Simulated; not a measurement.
# CHGaP (quartet): PBE, r2SCAN, PBE0, B3LYP, wB97M-V over vertical spin and charge gaps and displaced geometries, cc-pVDZ, part 2 of 3

Gaussian basis; cc-pVDZ, all electrons in the functionals. Earlier steps stand in the parts before.

## Step 14: PBE0, charge 1, quintet

in.yaml reads:

```yaml
crystal:
  periodic: [false, false, false]
  atoms:
    - {symbol: C, position_ang: [0.000013, -0.135477, 1.202538]}
    - {symbol: Ga, position_ang: [0.000043, -0.010099, -0.640185]}
    - {symbol: P, position_ang: [0.000015, -0.046795, -2.795622]}
    - {symbol: H, position_ang: [-0.000072, 0.192371, 2.233269]}
basis:
  gaussian: {orbitals: cc-pVDZ}
total_charge: 1
magnetization: {spin_polarized: true, initial_magnetization: 4}
hamiltonian: {xc: {name: PBE0}}
output: {forces: true, orbitals: {seedname: orbitals}}
```

Command:

```sh
$ dft run in.yaml --threads 1 --pin off --events-out ev --progress --plain --max-ram 2393MiB
```

Log:

```text
Functional definition: PBE0
  name "PBE0"
  cite "Adamo & Barone, J. Chem. Phys. 110, 6158 (1999) doi:10.1063/1.478522"
  cite "Perdew, Burke & Ernzerhof, Phys. Rev. Lett. 77, 3865 (1996) doi:10.1103/PhysRevLett.77.3865"
  parent pbe
  parameter a = 0.25
  parameter kappa = 0.804
  parameter beta = 0.06672455060314922
  exchange = (1 - a)*pbe_x(kappa = kappa, mu = beta*pi^2/3) + a*exact_x
  correlation = pbe_c(beta = beta)
693 factors; integrals over basis functions are off by at most 6.3e-4 eV
mean field evaluation 1: about -62688.9262 eV, gradient 3.0e1 eV
mean field evaluation 2: about -62676.5600 eV, gradient 4.6e1 eV
mean field evaluation 4: about -62694.7513 eV, gradient 1.7e0 eV
mean field evaluation 8: about -62694.8379 eV, gradient 2.5e-1 eV
mean field evaluation 16: about -62694.8389 eV, gradient 1.1e-3 eV
mean field -62694.83891555 eV, -2303.9928340584 hartree, gradient 6.4e-6 eV, S^2 6.014611; 0 other end points of the search recorded, 0 dependent functions left out
the calculation of the forces begins
reference -62694.83894352 eV, -2303.9928350862 hartree; 28, 24 occupied and 36, 40 virtual orbitals, 693 factors
Total energy: -62694.83894352 eV, -2303.9928350862 hartree
Atom 0 at     0.000013    -0.135477     1.202538 Å, force     0.000039    -0.110121    -0.158093 eV/Å
Atom 1 at     0.000043    -0.010099    -0.640185 Å, force    -0.000017     0.021107     1.767221 eV/Å
Atom 2 at     0.000015    -0.046795    -2.795622 Å, force    -0.000000    -0.027254    -2.073419 eV/Å
Atom 3 at    -0.000072     0.192371     2.233269 Å, force    -0.000022     0.116268     0.464290 eV/Å
Dipole moment:    -0.000005     0.069879     0.181676 e Å
```

Run time: 8 s. Hardware: 1 thread of Intel Xeon at 2.50GHz, shared host.

From the report: ⟨S²⟩ of the determinant 6.015 (pure quintet: 6.00).

From charge 0, quartet: +179.9 kcal/mol.

## Step 15: PBE0, displaced geometry v1

in.yaml reads:

```yaml
crystal:
  periodic: [false, false, false]
  atoms:
    - {symbol: C, position_ang: [0.002350, -0.137322, 1.224759]}
    - {symbol: Ga, position_ang: [0.001547, -0.028086, -0.629117]}
    - {symbol: P, position_ang: [0.049483, -0.005472, -2.827167]}
    - {symbol: H, position_ang: [-0.053381, 0.170880, 2.231526]}
basis:
  gaussian: {orbitals: cc-pVDZ}
magnetization: {spin_polarized: true, initial_magnetization: 3}
hamiltonian: {xc: {name: PBE0}}
output: {forces: true, orbitals: {seedname: orbitals}}
```

Same command.

Log:

```text
Functional definition: PBE0
  name "PBE0"
  cite "Adamo & Barone, J. Chem. Phys. 110, 6158 (1999) doi:10.1063/1.478522"
  cite "Perdew, Burke & Ernzerhof, Phys. Rev. Lett. 77, 3865 (1996) doi:10.1103/PhysRevLett.77.3865"
  parent pbe
  parameter a = 0.25
  parameter kappa = 0.804
  parameter beta = 0.06672455060314922
  exchange = (1 - a)*pbe_x(kappa = kappa, mu = beta*pi^2/3) + a*exact_x
  correlation = pbe_c(beta = beta)
693 factors; integrals over basis functions are off by at most 5.8e-4 eV
mean field evaluation 1: about -62695.1073 eV, gradient 3.2e1 eV
mean field evaluation 2: about -62626.4855 eV, gradient 7.9e1 eV
mean field evaluation 4: about -62700.8596 eV, gradient 1.4e1 eV
mean field evaluation 8: about -62702.5546 eV, gradient 2.2e-1 eV
mean field evaluation 16: about -62702.6075 eV, gradient 1.7e-3 eV
mean field evaluation 32: about -62702.6075 eV, gradient 2.4e-5 eV
mean field evaluation 64: about -62702.5985 eV, gradient 2.0e-5 eV
mean field -62702.60750024 eV, -2304.2783242800 hartree, gradient 5.3e-9 eV, S^2 3.818569; 5 other end points of the search recorded, 0 dependent functions left out
the calculation of the forces begins
reference -62702.60752528 eV, -2304.2783252001 hartree; 28, 25 occupied and 36, 39 virtual orbitals, 693 factors
Total energy: -62702.60752528 eV, -2304.2783252001 hartree
Atom 0 at     0.002350    -0.137322     1.224759 Å, force     0.084292    -0.474550    -1.604992 eV/Å
Atom 1 at     0.001547    -0.028086    -0.629117 Å, force     0.014835     0.059604    -0.294311 eV/Å
Atom 2 at     0.049483    -0.005472    -2.827167 Å, force    -0.013315    -0.033144     0.443991 eV/Å
Atom 3 at    -0.053381     0.170880     2.231526 Å, force    -0.085812     0.448090     1.455312 eV/Å
Dipole moment:    -0.018436     0.040406     0.456793 e Å
```

Wall time 41 s (1 thread of Intel Xeon at 2.50GHz, shared host).

From the report: ⟨S²⟩ of the determinant 3.819 (pure quartet: 3.75).

From charge 0, quartet: +0.7 kcal/mol.

## Step 16: PBE0, displaced geometry v2

in.yaml reads:

```yaml
crystal:
  periodic: [false, false, false]
  atoms:
    - {symbol: C, position_ang: [0.064582, -0.111728, 1.193379]}
    - {symbol: Ga, position_ang: [-0.100263, 0.022024, -0.637750]}
    - {symbol: P, position_ang: [-0.023670, -0.047096, -2.801367]}
    - {symbol: H, position_ang: [0.059351, 0.136800, 2.245738]}
basis:
  gaussian: {orbitals: cc-pVDZ}
magnetization: {spin_polarized: true, initial_magnetization: 3}
hamiltonian: {xc: {name: PBE0}}
output: {orbitals: {seedname: orbitals}}
```

Same command.

Log, cut to the lines that bear on the results:

```text
Functional definition: PBE0
  name "PBE0"
  cite "Adamo & Barone, J. Chem. Phys. 110, 6158 (1999) doi:10.1063/1.478522"
  cite "Perdew, Burke & Ernzerhof, Phys. Rev. Lett. 77, 3865 (1996) doi:10.1103/PhysRevLett.77.3865"
  parent pbe
[...]
693 factors; integrals over basis functions are off by at most 6.1e-4 eV
[...]
mean field -62702.63401712 eV, -2304.2792987572 hartree, gradient 3.4e-6 eV, S^2 3.819334; 5 other end points of the search recorded, 0 dependent functions left out
reference -62702.63404222 eV, -2304.2792996796 hartree; 28, 25 occupied and 36, 39 virtual orbitals, 693 factors
Total energy: -62702.63404222 eV, -2304.2792996796 hartree
```

Run time: 26 s. Hardware: 1 thread of Intel Xeon at 2.50GHz, shared host.

From the report: ⟨S²⟩ of the determinant 3.819 (pure quartet: 3.75).

From charge 0, quartet: +0.1 kcal/mol.

## Step 17: B3LYP, charge 0, quartet

in.yaml reads:

```yaml
crystal:
  periodic: [false, false, false]
  atoms:
    - {symbol: C, position_ang: [0.000013, -0.135477, 1.202538]}
    - {symbol: Ga, position_ang: [0.000043, -0.010099, -0.640185]}
    - {symbol: P, position_ang: [0.000015, -0.046795, -2.795622]}
    - {symbol: H, position_ang: [-0.000072, 0.192371, 2.233269]}
basis:
  gaussian: {orbitals: cc-pVDZ}
magnetization: {spin_polarized: true, initial_magnetization: 3}
hamiltonian: {xc: {name: B3LYP}}
```

Launched as before.

Log, cut to the lines that bear on the results:

```text
Functional definition: B3LYP
  name "B3LYP"
  cite "Stephens, Devlin, Chabalowski & Frisch, J. Phys. Chem. 98, 11623 (1994) doi:10.1021/j100096a001"
  cite "Becke, Phys. Rev. A 38, 3098 (1988) doi:10.1103/PhysRevA.38.3098"
  cite "Lee, Yang & Parr, Phys. Rev. B 37, 785 (1988) doi:10.1103/PhysRevB.37.785"
  cite "Vosko, Wilk & Nusair, Can. J. Phys. 58, 1200 (1980) doi:10.1139/p80-159"
[...]
693 factors; integrals over basis functions are off by at most 6.3e-4 eV
[...]
mean field -62716.09843502 eV, -2304.7741069888 hartree, gradient 4.2e-6 eV, S^2 3.801522; 3 other end points of the search recorded, 0 dependent functions left out
reference -62716.09864796 eV, -2304.7741148141 hartree; 28, 25 occupied and 36, 39 virtual orbitals, 693 factors
Total energy: -62716.09864796 eV, -2304.7741148141 hartree
```

Run time: 24 s. Hardware: 1 thread of Intel Xeon at 2.50GHz, shared host.

From the report: ⟨S²⟩ of the determinant 3.802 (pure quartet: 3.75).

## Step 18: B3LYP, charge 0, sextet

Changes to in.yaml since step 17:

```diff
@@ -9,3 +9,3 @@
   gaussian: {orbitals: cc-pVDZ}
-magnetization: {spin_polarized: true, initial_magnetization: 3}
+magnetization: {spin_polarized: true, initial_magnetization: 5}
 hamiltonian: {xc: {name: B3LYP}}
```

Same command.

Log, cut to the lines that bear on the results:

```text
Functional definition: B3LYP
  name "B3LYP"
  cite "Stephens, Devlin, Chabalowski & Frisch, J. Phys. Chem. 98, 11623 (1994) doi:10.1021/j100096a001"
  cite "Becke, Phys. Rev. A 38, 3098 (1988) doi:10.1103/PhysRevA.38.3098"
  cite "Lee, Yang & Parr, Phys. Rev. B 37, 785 (1988) doi:10.1103/PhysRevB.37.785"
  cite "Vosko, Wilk & Nusair, Can. J. Phys. 58, 1200 (1980) doi:10.1139/p80-159"
[...]
693 factors; integrals over basis functions are off by at most 6.3e-4 eV
[...]
mean field -62712.96870555 eV, -2304.6590915522 hartree, gradient 2.1e-5 eV, S^2 8.757188; 6 other end points of the search recorded, 0 dependent functions left out
reference -62712.96891454 eV, -2304.6590992322 hartree; 29, 24 occupied and 35, 40 virtual orbitals, 693 factors
Total energy: -62712.96891454 eV, -2304.6590992322 hartree
```

It took 15 s on 1 thread of Intel Xeon at 2.50GHz, shared host.

From the report: ⟨S²⟩ of the determinant 8.757 (pure sextet: 8.75).

From charge 0, quartet: +72.2 kcal/mol.

## Step 19: B3LYP, charge 1, quintet

Changes to in.yaml since step 18:

```diff
@@ -9,3 +9,4 @@
   gaussian: {orbitals: cc-pVDZ}
-magnetization: {spin_polarized: true, initial_magnetization: 5}
+total_charge: 1
+magnetization: {spin_polarized: true, initial_magnetization: 4}
 hamiltonian: {xc: {name: B3LYP}}
```

The command is unchanged.

Log, cut to the lines that bear on the results:

```text
Functional definition: B3LYP
  name "B3LYP"
  cite "Stephens, Devlin, Chabalowski & Frisch, J. Phys. Chem. 98, 11623 (1994) doi:10.1021/j100096a001"
  cite "Becke, Phys. Rev. A 38, 3098 (1988) doi:10.1103/PhysRevA.38.3098"
  cite "Lee, Yang & Parr, Phys. Rev. B 37, 785 (1988) doi:10.1103/PhysRevB.37.785"
  cite "Vosko, Wilk & Nusair, Can. J. Phys. 58, 1200 (1980) doi:10.1139/p80-159"
[...]
693 factors; integrals over basis functions are off by at most 6.3e-4 eV
[...]
mean field -62708.17494475 eV, -2304.4829240920 hartree, gradient 4.8e-5 eV, S^2 6.010915; 0 other end points of the search recorded, 0 dependent functions left out
reference -62708.17516587 eV, -2304.4829322180 hartree; 28, 24 occupied and 36, 40 virtual orbitals, 693 factors
Total energy: -62708.17516587 eV, -2304.4829322180 hartree
```

It took 6 s on 1 thread of Intel Xeon at 2.50GHz, shared host.

From the report: ⟨S²⟩ of the determinant 6.011 (pure quintet: 6.00).

From charge 0, quartet: +182.7 kcal/mol.

## Step 20: B3LYP, displaced geometry v1

in.yaml reads:

```yaml
crystal:
  periodic: [false, false, false]
  atoms:
    - {symbol: C, position_ang: [0.002350, -0.137322, 1.224759]}
    - {symbol: Ga, position_ang: [0.001547, -0.028086, -0.629117]}
    - {symbol: P, position_ang: [0.049483, -0.005472, -2.827167]}
    - {symbol: H, position_ang: [-0.053381, 0.170880, 2.231526]}
basis:
  gaussian: {orbitals: cc-pVDZ}
magnetization: {spin_polarized: true, initial_magnetization: 3}
hamiltonian: {xc: {name: B3LYP}}
```

Same command.

Log, cut to the lines that bear on the results:

```text
Functional definition: B3LYP
  name "B3LYP"
  cite "Stephens, Devlin, Chabalowski & Frisch, J. Phys. Chem. 98, 11623 (1994) doi:10.1021/j100096a001"
  cite "Becke, Phys. Rev. A 38, 3098 (1988) doi:10.1103/PhysRevA.38.3098"
  cite "Lee, Yang & Parr, Phys. Rev. B 37, 785 (1988) doi:10.1103/PhysRevB.37.785"
  cite "Vosko, Wilk & Nusair, Can. J. Phys. 58, 1200 (1980) doi:10.1139/p80-159"
[...]
693 factors; integrals over basis functions are off by at most 5.8e-4 eV
[...]
mean field -62716.08058996 eV, -2304.7734511946 hartree, gradient 6.4e-6 eV, S^2 3.804789; 5 other end points of the search recorded, 0 dependent functions left out
reference -62716.08080288 eV, -2304.7734590194 hartree; 28, 25 occupied and 36, 39 virtual orbitals, 693 factors
Total energy: -62716.08080288 eV, -2304.7734590194 hartree
```

Wall time 33 s (1 thread of Intel Xeon at 2.50GHz, shared host).

From the report: ⟨S²⟩ of the determinant 3.805 (pure quartet: 3.75).

From charge 0, quartet: +0.4 kcal/mol.

## Step 21: B3LYP, displaced geometry v2

in.yaml reads:

```yaml
crystal:
  periodic: [false, false, false]
  atoms:
    - {symbol: C, position_ang: [0.064582, -0.111728, 1.193379]}
    - {symbol: Ga, position_ang: [-0.100263, 0.022024, -0.637750]}
    - {symbol: P, position_ang: [-0.023670, -0.047096, -2.801367]}
    - {symbol: H, position_ang: [0.059351, 0.136800, 2.245738]}
basis:
  gaussian: {orbitals: cc-pVDZ}
magnetization: {spin_polarized: true, initial_magnetization: 3}
hamiltonian: {xc: {name: B3LYP}}
```

The command is unchanged.

Log, cut to the lines that bear on the results:

```text
Functional definition: B3LYP
  name "B3LYP"
  cite "Stephens, Devlin, Chabalowski & Frisch, J. Phys. Chem. 98, 11623 (1994) doi:10.1021/j100096a001"
  cite "Becke, Phys. Rev. A 38, 3098 (1988) doi:10.1103/PhysRevA.38.3098"
  cite "Lee, Yang & Parr, Phys. Rev. B 37, 785 (1988) doi:10.1103/PhysRevB.37.785"
  cite "Vosko, Wilk & Nusair, Can. J. Phys. 58, 1200 (1980) doi:10.1139/p80-159"
[...]
693 factors; integrals over basis functions are off by at most 6.1e-4 eV
[...]
mean field -62716.09631453 eV, -2304.7740290622 hartree, gradient 9.9e-6 eV, S^2 3.805091; 5 other end points of the search recorded, 0 dependent functions left out
reference -62716.09652762 eV, -2304.7740368929 hartree; 28, 25 occupied and 36, 39 virtual orbitals, 693 factors
Total energy: -62716.09652762 eV, -2304.7740368929 hartree
```

Run time: 25 s. Hardware: 1 thread of Intel Xeon at 2.50GHz, shared host.

From the report: ⟨S²⟩ of the determinant 3.805 (pure quartet: 3.75).

From charge 0, quartet: 0.0 kcal/mol.

## Step 22: wB97M-V, charge 0, quartet

in.yaml reads:

```yaml
crystal:
  periodic: [false, false, false]
  atoms:
    - {symbol: C, position_ang: [0.000013, -0.135477, 1.202538]}
    - {symbol: Ga, position_ang: [0.000043, -0.010099, -0.640185]}
    - {symbol: P, position_ang: [0.000015, -0.046795, -2.795622]}
    - {symbol: H, position_ang: [-0.000072, 0.192371, 2.233269]}
basis:
  gaussian: {orbitals: cc-pVDZ}
magnetization: {spin_polarized: true, initial_magnetization: 3}
hamiltonian: {xc: {name: wB97M-V}}
output: {orbitals: {seedname: orbitals}}
```

Launched as before.

Log, cut to the lines that bear on the results:

```text
Functional definition: wB97M-V
  name "wB97M-V"
  cite "Mardirossian & Head-Gordon, J. Chem. Phys. 144, 214110 (2016) doi:10.1063/1.4952647"
  cite "Becke, J. Chem. Phys. 107, 8554 (1997) doi:10.1063/1.475007"
  cite "Vydrov & Van Voorhis, J. Chem. Phys. 133, 244103 (2010) doi:10.1063/1.3521275"
  # Of w^i u^j: cxij and so on, Table III.
[...]
  gx(w, u) = 1 - cx + cx01*u + cx10*w
[...]
693 factors; integrals over basis functions are off by at most 6.3e-4 eV
191 factors; integrals over basis functions are off by at most 7.8e-6 eV
[...]
mean field -62710.28969859 eV, -2304.5606398620 hartree, gradient 8.4e-6 eV, S^2 3.807167; 4 other end points of the search recorded, 0 dependent functions left out
reference -62710.28973542 eV, -2304.5606412155 hartree; 28, 25 occupied and 36, 39 virtual orbitals, 693 factors
Total energy: -62710.28973542 eV, -2304.5606412155 hartree
```

Wall time 78 s (1 thread of Intel Xeon at 2.50GHz, shared host); peak memory 0.32 GiB.

From the report: ⟨S²⟩ of the determinant 3.807 (pure quartet: 3.75).

## Step 23: wB97M-V, charge 0, sextet

Changes to in.yaml since step 22:

```diff
@@ -9,4 +9,4 @@
   gaussian: {orbitals: cc-pVDZ}
-magnetization: {spin_polarized: true, initial_magnetization: 3}
+magnetization: {spin_polarized: true, initial_magnetization: 5}
 hamiltonian: {xc: {name: wB97M-V}}
-output: {orbitals: {seedname: orbitals}}
+output: {forces: true, orbitals: {seedname: orbitals}}
```

Same command.

Log:

```text
Functional definition: wB97M-V
  name "wB97M-V"
  cite "Mardirossian & Head-Gordon, J. Chem. Phys. 144, 214110 (2016) doi:10.1063/1.4952647"
  cite "Becke, J. Chem. Phys. 107, 8554 (1997) doi:10.1063/1.475007"
  cite "Vydrov & Van Voorhis, J. Chem. Phys. 133, 244103 (2010) doi:10.1063/1.3521275"
  # Of w^i u^j: cxij and so on, Table III.
  parameter omega = 0.3/bohr
  parameter cx = 0.15
  parameter cx01 = 1.007
  parameter cx10 = 0.259
  parameter css00 = 0.443
  parameter css04 = -1.437
  parameter css10 = -4.535
  parameter css20 = -3.390
  parameter css43 = 4.278
  parameter cos00 = 1.000
  parameter cos10 = 1.358
  parameter cos20 = 2.924
  parameter cos21 = -8.812
  parameter cos60 = -1.390
  parameter cos61 = 9.142
  parameter b = 6.0
  parameter c = 0.01
  gx(w, u) = 1 - cx + cx01*u + cx10*w
  gss(w, u) = css00 + css04*u^4 + css10*w + css20*w^2 + css43*w^4*u^3
  gos(w, u) = cos00 + cos10*w + (cos20 + cos21*u)*w^2 + (cos60 + cos61*u)*w^6
  exchange = spin_sum(e_x_unif_sr(omega)*gx(b97_w, b97_u_x)) + cx*exact_x_sr(omega) + exact_x_lr(omega)
  correlation = spin_sum(e_c_pw_mod_same_spin*gss(b97_w, b97_u_same))
      + integral(e_c_pw_mod_opposite_spin*gos(b97_w_opposite, b97_u_opposite)) + vv10(b, c)
693 factors; integrals over basis functions are off by at most 6.3e-4 eV
191 factors; integrals over basis functions are off by at most 7.8e-6 eV
mean field evaluation 1: about -62705.7453 eV, gradient 1.4e1 eV
mean field evaluation 2: about -62706.5341 eV, gradient 9.9e0 eV
mean field evaluation 4: about -62707.1430 eV, gradient 4.2e-1 eV
mean field evaluation 8: about -62707.1825 eV, gradient 1.0e-1 eV
mean field evaluation 16: about -62707.1951 eV, gradient 7.6e-2 eV
mean field evaluation 32: about -62707.1059 eV, gradient 6.0e-1 eV
mean field -62707.19841225 eV, -2304.4470371846 hartree, gradient 1.4e-5 eV, S^2 8.758509; 4 other end points of the search recorded, 0 dependent functions left out
the calculation of the forces begins
reference -62707.19844764 eV, -2304.4470384851 hartree; 29, 24 occupied and 35, 40 virtual orbitals, 693 factors
Total energy: -62707.19844764 eV, -2304.4470384851 hartree
Atom 0 at     0.000013    -0.135477     1.202538 Å, force    -0.000677    -0.367243     2.368940 eV/Å
Atom 1 at     0.000043    -0.010099    -0.640185 Å, force     0.001842     1.393289     1.380184 eV/Å
Atom 2 at     0.000015    -0.046795    -2.795622 Å, force    -0.000905    -0.732304    -4.656829 eV/Å
Atom 3 at    -0.000072     0.192371     2.233269 Å, force    -0.000260    -0.293742     0.907705 eV/Å
Dipole moment:    -0.000269    -0.131715     0.220385 e Å
```

Run time: 49 s. Hardware: 1 thread of Intel Xeon at 2.50GHz, shared host; peak memory 0.31 GiB.

From the report: ⟨S²⟩ of the determinant 8.759 (pure sextet: 8.75).

From charge 0, quartet: +71.3 kcal/mol.

## Step 24: wB97M-V, charge 1, quintet

Changes to in.yaml since step 23:

```diff
@@ -9,3 +9,4 @@
   gaussian: {orbitals: cc-pVDZ}
-magnetization: {spin_polarized: true, initial_magnetization: 5}
+total_charge: 1
+magnetization: {spin_polarized: true, initial_magnetization: 4}
 hamiltonian: {xc: {name: wB97M-V}}
```

The command is unchanged.

Log:

```text
Functional definition: wB97M-V
  name "wB97M-V"
  cite "Mardirossian & Head-Gordon, J. Chem. Phys. 144, 214110 (2016) doi:10.1063/1.4952647"
  cite "Becke, J. Chem. Phys. 107, 8554 (1997) doi:10.1063/1.475007"
  cite "Vydrov & Van Voorhis, J. Chem. Phys. 133, 244103 (2010) doi:10.1063/1.3521275"
  # Of w^i u^j: cxij and so on, Table III.
  parameter omega = 0.3/bohr
  parameter cx = 0.15
  parameter cx01 = 1.007
  parameter cx10 = 0.259
  parameter css00 = 0.443
  parameter css04 = -1.437
  parameter css10 = -4.535
  parameter css20 = -3.390
  parameter css43 = 4.278
  parameter cos00 = 1.000
  parameter cos10 = 1.358
  parameter cos20 = 2.924
  parameter cos21 = -8.812
  parameter cos60 = -1.390
  parameter cos61 = 9.142
  parameter b = 6.0
  parameter c = 0.01
  gx(w, u) = 1 - cx + cx01*u + cx10*w
  gss(w, u) = css00 + css04*u^4 + css10*w + css20*w^2 + css43*w^4*u^3
  gos(w, u) = cos00 + cos10*w + (cos20 + cos21*u)*w^2 + (cos60 + cos61*u)*w^6
  exchange = spin_sum(e_x_unif_sr(omega)*gx(b97_w, b97_u_x)) + cx*exact_x_sr(omega) + exact_x_lr(omega)
  correlation = spin_sum(e_c_pw_mod_same_spin*gss(b97_w, b97_u_same))
      + integral(e_c_pw_mod_opposite_spin*gos(b97_w_opposite, b97_u_opposite)) + vv10(b, c)
693 factors; integrals over basis functions are off by at most 6.3e-4 eV
191 factors; integrals over basis functions are off by at most 7.8e-6 eV
mean field evaluation 1: about -62699.6110 eV, gradient 2.1e1 eV
mean field evaluation 2: about -62700.9826 eV, gradient 1.6e1 eV
mean field evaluation 4: about -62702.5420 eV, gradient 4.3e-1 eV
mean field evaluation 8: about -62702.5837 eV, gradient 9.4e-2 eV
mean field evaluation 16: about -62702.5841 eV, gradient 8.5e-4 eV
mean field -62702.58410931 eV, -2304.2774646790 hartree, gradient 8.7e-5 eV, S^2 6.007605; 0 other end points of the search recorded, 0 dependent functions left out
the calculation of the forces begins
reference -62702.58414607 eV, -2304.2774660299 hartree; 28, 24 occupied and 36, 40 virtual orbitals, 693 factors
Total energy: -62702.58414607 eV, -2304.2774660299 hartree
Atom 0 at     0.000013    -0.135477     1.202538 Å, force     0.000028    -0.027127    -0.171080 eV/Å
Atom 1 at     0.000043    -0.010099    -0.640185 Å, force    -0.000017    -0.015527     1.779110 eV/Å
Atom 2 at     0.000015    -0.046795    -2.795622 Å, force     0.000001    -0.020980    -2.016252 eV/Å
Atom 3 at    -0.000072     0.192371     2.233269 Å, force    -0.000012     0.063634     0.408221 eV/Å
Dipole moment:    -0.000005     0.071908     0.165278 e Å
```

Wall time 24 s (1 thread of Intel Xeon at 2.50GHz, shared host); peak memory 0.3 GiB.

From the report: ⟨S²⟩ of the determinant 6.008 (pure quintet: 6.00).

From charge 0, quartet: +177.7 kcal/mol.

[end of part 2 of 3]
